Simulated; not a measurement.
## ZrZn: convergence with smearing width

Input of the first run (smearing width 0.3 eV); the others differ in this setting and in those tied to it:

input.yaml

```yaml
crystal:
  lattice:
    - [3.32329918, 0.0, 0.0]
    - [0.0, 3.32329918, 0.0]
    - [0.0, 0.0, 3.32329918]
  atoms:
    - { symbol: Zr, position: [0.506123, 0.500158, 0.495532] }
    - { symbol: Zn, position: [0.007202, -0.025891, 0.012069] }
hamiltonian:
  xc: pbe
  pseudopotentials: { kind: paw }
kpoints:
  mp_grid: { grid: [6, 6, 6] }
scf:
  occupations: { method: methfessel_paxton, width: 0.3 }
output:
  forces: true
  stress: true
  eigenvalues: true
```

Potentials or basis: built-in PAW.

Command:

```bash
$ dft run input.yaml --threads 2 --pin off --max-ram 5632MiB --backend cpu --events-out ev --progress --plain --runs-dir out
```

The cell isn't the ideal one: atoms moved at random, drawn with an rms of 0.05 Å.

The cell comes from a database or a generator and needn't be the stable form of this composition.

Hardware: 2 threads of Intel(R) Xeon(R) Processor @ 2.50GHz (Skylake/Cascade Lake) (shared host).

```
smearing width  energy less the tightest run, at zero smearing (meV/atom)  pressure (GPa)  largest force (eV/Å)  SCF cycles  CPU time (s)  peak memory (GiB)
        0.3 eV                                                      -0.63            1.62                 0.452           6           9.8                0.4
        0.2 eV                                                      -0.63            1.70                 0.458           5           9.4                0.4
       0.15 eV                                                      -0.51            1.75                 0.459           6           9.5                0.4
        0.1 eV                                                      -0.43            1.77                 0.459           6           9.5                0.4
       0.05 eV                                                      -0.18            1.76                 0.458           6            11                0.4
      0.025 eV                                                      -0.08            1.76                 0.458           5            10                0.4
       0.01 eV                                                      -0.02            1.76                 0.457           7            11                0.4
      0.005 eV                                                       0.00            1.76                 0.457           8            12                0.4
```

Against the tightest run, the energy stays within 1 meV/atom from 0.3 eV on; the pressure stays within 0.1 GPa from 0.2 eV on; the largest force stays within 0.005 eV/Å from 0.3 eV on. Narrower smearing needs a denser k mesh, so at a fixed mesh the narrowest width isn't the most accurate. The tightest run that finished is the yardstick and may itself not be fully converged.
